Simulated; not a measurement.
# S on Pd (Palladium) (100)

This session takes Pd (Palladium) and sets out to cut and relax a (100) slab, then find where and how strongly S adsorbs.

Computed with an electronic-structure code (DFT LDA, scalar-relativistic, plane waves, PAW, unless a step's input says otherwise).

1 further run of the same task is left out (set aside as unsound or not needed).

**1. The starting structure**

It takes space group Fm-3m (No. 225, cubic). Conventional cell: a = 3.839 Å, b = 3.839 Å, c = 3.839 Å, α = 90.00°, β = 90.00°, γ = 90.00°. Around Pd (site symmetry m-3m) lie 12 Pd at 2.71 Å.

As a file:

```xyz
1
Lattice="0.0000 1.9195 1.9195 1.9195 0.0000 1.9195 1.9195 1.9195 0.0000" Properties=species:S:1:pos:R:3 pbc="T T T"
Pd    0.0000    0.0000    0.0000
```

It is the result of an earlier relaxation at this level (volume 14.14 Å³/atom; gap on the mesh: none (metal)).

**2. Cutting the slab**

Miller indices refer to the conventional cell of the relaxed bulk, Fm-3m (No. 225): a = 3.839 Å, b = 3.839 Å, c = 3.839 Å, α = 90.00°, β = 90.00°, γ = 90.00°.

A (100) slab, 5.8 Å thick as cut, with 17 Å of vacuum; its outer planes are Pd (top) and Pd (bottom).

The slab as cut. Its planes from the bottom up:

```
plane  atoms per cell  height over the lowest (Å)
    1             Pd2                        0.00
    2             Pd2                        1.92
    3             Pd2                        3.84
    4             Pd2                        5.76
```

**3. The clean surface, relaxed**

Input file input.yaml:

```yaml
crystal:
  lattice:
    - [3.8389498098, 0.0, 0.0]
    - [0.0, 3.8389498098, 0.0]
    - [0.0, 0.0, 22.7584247147]
  atoms:
    - { symbol: Pd, position: [0.0, 0.5, 0.3734880646] }
    - { symbol: Pd, position: [0.5, 0.0, 0.3734880646] }
    - { symbol: Pd, position: [0.5, 0.5, 0.4578293549] }
    - { symbol: Pd, position: [0.0, 0.0, 0.4578293549] }
    - { symbol: Pd, position: [0.0, 0.5, 0.5421706451] }
    - { symbol: Pd, position: [0.5, 0.0, 0.5421706451] }
    - { symbol: Pd, position: [0.5, 0.5, 0.6265119354] }
    - { symbol: Pd, position: [0.0, 0.0, 0.6265119354] }
basis:
  ecutwfc: 420
kpoints:
  mp_grid: { grid: [8, 8, 1] }
hamiltonian:
  xc: lda
scf:
  occupations: { method: gaussian, width: 0.1 }
output:
  forces: true
  eigenvalues: true
  write_density: true
  write_potential: true
  elf: true
  volumetric_format: npy
relax:
  adjacent_minimum: "off"
  f_tol: 0.03
  max_steps: 70
  constraints: [{ sites: [0, 1, 2, 3] }]
efield:
  axis: 3
  dipole_correction: true
```

Launch:

```bash
$ dft run input.yaml --threads 2 --pin off --max-ram 5120MiB --backend cpu --events-out ev --progress --plain --runs-dir out
```

The log of the run:

```text
Warning: RAYON_NUM_THREADS=2 ignored (pool sized by the plan → 2); use --threads N
Engine: dft, x86_64-unknown-linux-gnu
Pseudopotentials: kind: paw
Pseudopotential: Pd, paw, valence charge 18, recommended cutoff 420 eV (normal), Pd.paw
Functional definition: SPW92
  exchange = slater_x
  correlation = pw_c
Crystal: 8 atoms, lattice volume = 335.403 Å³
Basis set: ecut = 420 eV, 6605 PW (Γ)
Bands: 87, of which v1, the nominal top of the filled ones, is band 72 counted from 1 (71 counted from 0)
Symmetry: 16 space group operations
k-points: 15 of 64
Non-local potential: Pd, projectors of the file, l = 0: 2, l = 1: 2, l = 2: 2, l = 3: 1
PAW form: soft (Blöchl's): semilocal exchange-correlation on the pseudo side does not see the compensation charge
PAW frozen core: Pd, regenerated for the run's functional, and the local potential with it (the file was generated under x = pbe(κ = 0.804, μ = 0.2195149727645171), c = pbe(β = 0.06672455060314922))
PAW one-centre angular grid: Pd, 590 points (default); XC on 64 Gauss nodes
Initial density: superposition of atomic densities (neutral atoms: chi_scale 0, normalization atom), corrected by the library's trained network
Initial wavefunctions: pseudopotential atomic-orbital guess
Functional: x = slater, c = lda
SCF iter   1: F=—  HF=-54752.943701 eV  |F-HF|=—  |Δ(HF+E_count)|=         —  Δρ=1.39e-2  dr2=2.57e0  ethr=1.77e-3  p=0.000 e·Å  D=1.42e-13 V/Å  ΔV_dip=-0.00 eV  dr2_dipole=2.06e-7  V_vac-E_F(+/−)=4.99/4.99 eV  ⟨swp⟩=7.3  Hψ=5763  notcnv=0  defer=35
efield: sawtooth ramp at fractional position 0.9500 (placed from the atoms, in the widest stretch of the axis that holds none; the zero of the levels goes with the place), width 0.1000; the density the first Hamiltonian is built on has a dipole p = 0.000 e·Å; the dipole correction subtracts the counter field D = 1.42e-13 V/Å, which shifts the + side's vacuum level by -0.00 eV against the − side's; the planar-averaged density in the ramp window peaks in size at 2.0e-5 e/Å³
preconditioner: auto → LDOS  [metal: Δε(μ)=0.013 eV  Ē_g=6.888 eV  σ=0.100 eV  W_gap=0.07  n_scr=80 (ndim 8)  ℏωp=18.1 eV  f_vac=0.604  D(μ)=20.82/eV (n_scr^D=196)  β→1.0]
SCF iter   2: F=—  HF=-54752.866640 eV  |F-HF|=—  |Δ(HF+E_count)|=   7.71e-2  Δρ=1.32e-2  dr2=6.63e-1  ethr=1.77e-3  p=-0.000 e·Å  D=-8.38e-5 V/Å  ΔV_dip=0.00 eV  dr2_dipole=2.04e-5  V_vac-E_F(+/−)=5.69/5.68 eV  ⟨swp⟩=2.1  Hψ=2116  notcnv=0  defer=117
SCF iter   3: F=—  HF=-54752.774434 eV  |F-HF|=—  |Δ(HF+E_count)|=   9.22e-2  Δρ=5.15e-3  dr2=3.73e-1  ethr=4.60e-4  p=0.000 e·Å  D=4.56e-5 V/Å  ΔV_dip=-0.00 eV  dr2_dipole=5.66e-7  V_vac-E_F(+/−)=5.49/5.49 eV  ⟨swp⟩=2.0  Hψ=1822  notcnv=0  defer=117
SCF iter   4: F=—  HF=-54752.766150 eV  |F-HF|=—  |Δ(HF+E_count)|=   8.28e-3  Δρ=3.12e-3  dr2=1.25e-1  ethr=2.59e-4  p=-0.000 e·Å  D=-1.46e-4 V/Å  ΔV_dip=0.00 eV  dr2_dipole=8.51e-6  V_vac-E_F(+/−)=5.55/5.55 eV  ⟨swp⟩=1.2  Hψ=1193  notcnv=0  defer=117
SCF iter   5: F=—  HF=-54752.760495 eV  |F-HF|=—  |Δ(HF+E_count)|=   5.66e-3  Δρ=1.24e-3  dr2=1.10e-2  ethr=8.67e-5  p=-0.000 e·Å  D=-8.71e-6 V/Å  ΔV_dip=0.00 eV  dr2_dipole=7.65e-9  V_vac-E_F(+/−)=5.62/5.62 eV  ⟨swp⟩=1.7  Hψ=1445  notcnv=0  defer=117
SCF iter   6: F=—  HF=-54752.759002 eV  |F-HF|=—  |Δ(HF+E_count)|=   1.49e-3  Δρ=3.07e-4  dr2=6.39e-4  ethr=7.61e-6  p=-0.000 e·Å  D=-4.17e-6 V/Å  ΔV_dip=0.00 eV  dr2_dipole=4.18e-8  V_vac-E_F(+/−)=5.60/5.60 eV  ⟨swp⟩=1.9  Hψ=1677  notcnv=0  defer=116
SCF iter   7: F=—  HF=-54752.759015 eV  |F-HF|=—  |Δ(HF+E_count)|=   1.34e-5  Δρ=8.23e-5  dr2=2.39e-5  ethr=1.56e-8  p=-0.000 e·Å  D=-1.82e-5 V/Å  ΔV_dip=0.00 eV  dr2_dipole=1.16e-7  V_vac-E_F(+/−)=5.58/5.58 eV  ⟨swp⟩=22.9  Hψ=14745  notcnv=0
SCF iter   8: F=-54752.759000 eV  HF=-54752.759015 eV  |F-HF|=1.58e-5  |Δ(HF+E_count)|=   1.11e-7  Δρ=4.27e-5  dr2=1.80e-5  ethr=1.56e-8  p=0.000 e·Å  D=7.45e-6 V/Å  ΔV_dip=-0.00 eV  dr2_dipole=1.52e-8  V_vac-E_F(+/−)=5.58/5.58 eV  ⟨swp⟩=16.4  Hψ=13491  notcnv=0
SCF 1 converged in 8 iterations: F = -54752.759000 eV  dr2 = 1.80e-5
relax step   1: F+E_penalty+E_count = -54752.75899954 eV  Δ(F+E_penalty+E_count) = +0.000e0 eV  max|allowed force component| = 2.187e-1 eV/Å  Δτ_max = 0.0000 Å  (8 SCF iters, dr2 threshold 2.25e-5 eV, accepted)
[... 15 lines left out ...]
relax step   2: F+E_penalty+E_count = -54752.76818058 eV  Δ(F+E_penalty+E_count) = -9.181e-3 eV  max|allowed force component| = 6.660e-2 eV/Å  Δτ_max = 0.0681 Å  (9 SCF iters, dr2 threshold 2.99e-6 eV, accepted)
[... 12 lines left out ...]
relax step   3: F+E_penalty+E_count = -54752.76896912 eV  Δ(F+E_penalty+E_count) = -7.885e-4 eV  max|allowed force component| = 8.871e-4 eV/Å  Δτ_max = 0.0144 Å  (9 SCF iters, accepted)
WARN: The output density's exchange-correlation potential varies sharply where the density is thin. Do not read a vacuum level from v_tot or v_xc, or from such a field of the output density. On a cell that repeats whose density bears no net charge and no dipole along the vacuum's axis use v_es (v_loc + v_h of the components); under efield.dipole_correction with no amplitude use v_es + v_field, which holds any external_charges[].barrier, or the levels of the report's work_function block, which leave it out; under a non-zero efield.amplitude the vacuum is tilted and has no level; on a cell that repeats and bears such a dipole with no correction it is tilted too, and efield.dipole_correction with no amplitude gives each side of its ramp a level where efield: is served; in a cell that repeats whose density bears a net charge (total_charge, or a fill off its count) it is curved and has none; of a slab under crystal.periodic whose density bears no net charge use v_es, which has a level on each side, short of where the two are joined; of another it falls or rises all the way out and has none; of a slab beside external_charges read slab_vacuum_level instead, which it has where they leave it neutral. The grid or the basis barely resolves most such structure, and the values can differ between equally converged runs; as a rule a tighter scf.convergence.dr2_threshold does not remove it. Where the density itself ripples (under the LDA too) a higher basis.ecutwfc lessens it. The files hold the spikes' plane waves up to the density's cutoff. Files: v_tot_of_output_density and the like, and their columns of v_z.tsv (output.write_potential); v_xc_of_output_density and the like, and their columns of v_comp_z.tsv (output.write_potential_components). Measured: with its Gaussian average of σ = 0.25 Å subtracted twice, the exchange-correlation potential is over 0.1 eV at 9 of the grid points where the equally averaged density (valence and model cores) is under 1e-3 e/Å³, and 0.129 eV at the most among them, at an averaged density of 4.6e-6 e/Å³. The input density's (outcome.potential() and, of a run that writes arrays, v_tot and v_xc) is over 0.1 eV, so measured, at 9 points of its own thin density, 0.128 eV at the most. See output.write_potential in the manual, Limitations
SCF converged after 9 iterations
Free energy (F): -54752.768969 eV
Harris-Foulkes:  -54752.768969 eV  (|F-HF|=1.31e-8)
Internal energy: -54752.663154 eV  (E = F + TS)
E sigma→0 (E₀):  -54752.716062 eV
Entropy (-TS):   -0.105815 eV (-13.227 meV/atom)
Fermi energy:    3.269473 eV
Dipole field:    D = 0.000195 V/Å  (p = 0.000362 e·Å, saw-weighted, corrected)
Work function:   Φ+ = 5.5703 eV   Φ− = 5.5748 eV
Levels:          The Fermi level and band energies are counted from a zero that moves with the ramp; work functions are not
--- Per-component energies (eV) ---
  E_band       = -3454.616756
  E_kinetic    = 4110.018167
  E_local      = -231970.728734  (includes V_loc(G=0)·N_el)
  E_nonlocal   = 1786.163320
  E_hartree    = 113481.979607
  E_xc         = -1337.757932
  E_vxc        = -1685.849079  (∫ρ·V_xc dr)
  E_paw        = -28984.300931  (= ΣΔE_a)
  E_vpaw       = -2658.186092  (= ΣTr[D̂ρ^β])
  E_aug_tail   = 0.001649  (compensation charges beyond the density's cutoff)
  E_efield     = 0.000000  (sawtooth field / dipole correction)
  E_vefield    = 0.000495  (∫n·V_field dr)
  E_ewald      = 88156.515830
  E_core_change = 5.445870  (= ΣΔE_core)
  E_smearing   = -0.105815  (= −TS)
  E_closure    = 0.000000  (closes the sum)
  Σ components = -54752.768969   (vs F -54752.768969, Δ=0.00e0)
--- Forces (eV/Å), atoms counted from 1 ---
  atom   1  Pd     0.00000000    -0.00000000     0.21453748
  atom   2  Pd     0.00000000     0.00000000     0.21453748
  atom   3  Pd     0.00000000     0.00000000    -0.21441424
  atom   4  Pd     0.00000000    -0.00000000    -0.21441424
  atom   5  Pd    -0.00000000     0.00000000    -0.00088711
  atom   6  Pd    -0.00000000    -0.00000000    -0.00088711
  atom   7  Pd    -0.00000000     0.00000000     0.00057722
  atom   8  Pd    -0.00000000     0.00000000     0.00057722
  max |Σ_I F_I| component: 3.73e-4 eV/Å
--- Band table (eV; the first three rows and the last of 15) ---
  k-point 0: bands = ["-80.8910", "-80.8359", "-80.8320", "-80.8038", "-80.3406", "-80.2970", "-80.2941", "-80.2503", "-46.8214", "-46.8122", "-46.8122", "-46.6667", "-46.6667", "-46.6547", "-46.6162", "-46.5890", "-46.5528", "-46.5528", "-46.4546", "-46.4546", "-46.2794", "-46.2794", "-46.2353", "-46.2353", "-46.0580", "-46.0580", "-46.0124", "-46.0124", "-45.9925", "-45.9659", "-45.9460", "-45.9165", "-3.7110", "-2.3703", "-2.1562", "-2.1238", "-1.9975", "-1.9391", "-1.8507", "-1.8507", "-1.4395", "-1.2386", "-1.1236", "-1.0637", "-0.5850", "-0.5850", "-0.3993", "0.1086", "0.4887", "0.4887", "1.1302", "1.1302", "1.4897", "1.4897", "1.4940", "1.8324", "2.1005", "2.2060", "2.3566", "2.3711", "2.6029", "2.6639", "2.6639", "2.8657", "2.8657", "3.0596", "3.0615", "3.1320", "3.3043", "3.4087", "3.4087", "3.5594", "3.5829", "3.9385", "3.9855", "4.3606", "5.9422", "7.6661", "7.6661", "8.7725", "8.9410", "9.8799", "10.2207", "10.2207", "10.8464", "12.4510", "13.0213"]
[... 3 lines left out ...]
--- Relaxed structure (3 steps of the walk, 3 accepted, 0 SCFs on fresh bases) ---
  F+E_penalty+E_count = -54752.76896912 eV   max|allowed force component| = 8.871e-4 eV/Å
  atoms:
    - { symbol: Pd, position: [0.0, 0.5, 0.37348806460000006] }
    - { symbol: Pd, position: [0.5, 0.0, 0.37348806460000006] }
    - { symbol: Pd, position: [0.5, 0.5, 0.45782935490000004] }
    - { symbol: Pd, position: [0.0, 0.0, 0.45782935490000004] }
    - { symbol: Pd, position: [5.683110285934757e-36, 0.5, 0.5414448516926387] }
    - { symbol: Pd, position: [0.5, 3.919386404092936e-36, 0.5414448516926387] }
    - { symbol: Pd, position: [0.5, 0.5, 0.6241490589530896] }
    - { symbol: Pd, position: [2.513306531624595e-35, 6.32001057659986e-36, 0.6241490589530896] }
```

Wall time 52 s (2 threads of Intel Xeon Platinum 8488C (Sapphire Rapids), shared host); peak memory 0.83 GiB.

The steps of the relaxation:

```
step  energy from step 1 (eV/cell)  largest force component (eV/Å)
   1                        0.0000                          0.2187
   2                       -0.0092                          0.0666
   3                       -0.0100                          0.0009
```

Step 1 is the start.

The cell repeats along c, and a dipole correction in the vacuum removes the field between the copies.

Atoms 1, 2, 3, 4 (counted from 1; the input counts from 0) are held at their places.

From the log: work function 5.57 eV.

Plane-averaged electrostatic potential energy of an electron across the slab, counted from the Fermi level:

z (Å), V (eV) and a bar:
```
     2.56       5.57 ##############################
     2.84       5.57 ##############################
     3.41       5.57 ##############################
     3.70       5.57 ##############################
     3.98       5.57 ##############################
     4.27       5.57 ##############################
     4.84       5.57 ##############################
     5.12       5.57 ##############################
     5.41       5.56 ##############################
     5.69       5.55 ##############################
     6.26       5.46 ##############################
     6.54       5.33 ##############################
     6.83       5.05 #############################
     7.11       4.43 ############################
     7.68      -0.63 #####################
     7.97      -7.24 ############
     8.25     -13.45 ###
     8.82     -12.25 #####
     9.10      -6.20 #############
     9.39      -1.58 ####################
     9.67      -3.57 #################
    10.24     -14.87 #
    10.53     -15.65 
    10.81     -11.19 ######
    11.09      -5.17 ###############
    11.66      -5.52 ##############
    11.95     -11.55 ######
    12.23     -15.78 
    12.52     -14.69 ##
    13.09      -3.52 #################
    13.37      -2.43 ###################
    13.66      -7.49 ############
    13.94     -13.33 ###
    14.51     -12.48 #####
    14.79      -5.98 ##############
    15.08       0.36 #######################
    15.65       4.57 #############################
    15.93       5.11 #############################
    16.22       5.36 ##############################
    16.50       5.47 ##############################
    17.07       5.55 ##############################
    17.35       5.56 ##############################
    17.64       5.57 ##############################
    17.92       5.57 ##############################
    18.49       5.57 ##############################
    18.78       5.57 ##############################
    19.06       5.57 ##############################
    19.34       5.57 ##############################
    19.91       5.57 ##############################
    20.20       5.57 ##############################
```

Density in a lattice plane of the grid's cell (edges 3.84 and 22.76 Å, at 0.000 of the third edge), which holds Pd.

Values in e/Å³, 12 rows by 6 columns:
```
0.00 0.00 0.00 0.00 0.00 0.00
0.00 0.00 0.00 0.00 0.00 0.00
0.00 0.00 0.00 0.00 0.00 0.00
0.75 0.30 0.08 0.05 0.08 0.30
1.15 0.49 0.45 1.00 0.45 0.49
0.81 0.42 0.44 0.88 0.44 0.42
1.09 0.46 0.42 0.86 0.42 0.46
0.05 0.09 0.37 1.00 0.37 0.09
0.00 0.00 0.00 0.00 0.00 0.00
0.00 0.00 0.00 0.00 0.00 0.00
0.00 0.00 0.00 0.00 0.00 0.00
0.00 0.00 0.00 0.00 0.00 0.00
```
Columns run along the first of these edges and rows up along the second, over one cell in 6 and 12 even steps from the bottom left corner. Atoms in the plane (fractional): Pd at (0.50, 0.37), Pd at (0.00, 0.46), Pd at (0.50, 0.54), Pd at (0.00, 0.62).

ELF in the same plane.

Ten even steps from ' ' (0.00) to '@' (0.56):
```
            
            
            
            
            
......  ....
@@##--::--##
@@##------##
::--@@++@@--
**----**----
++@@--::--@@
----**@@**--
::--##@@##--
......::....
            
            
            
            
            
            
```
Columns run along the first of these edges and rows up along the second, over one cell in 6 and 20 even steps from the bottom left corner. Atoms in the plane (fractional): Pd at (0.50, 0.37), Pd at (0.00, 0.46), Pd at (0.50, 0.54), Pd at (0.00, 0.62).

Both are smooth fields of the valence electrons: close to the nuclei they are not physical.

(Part 1 of 4 ends here.)
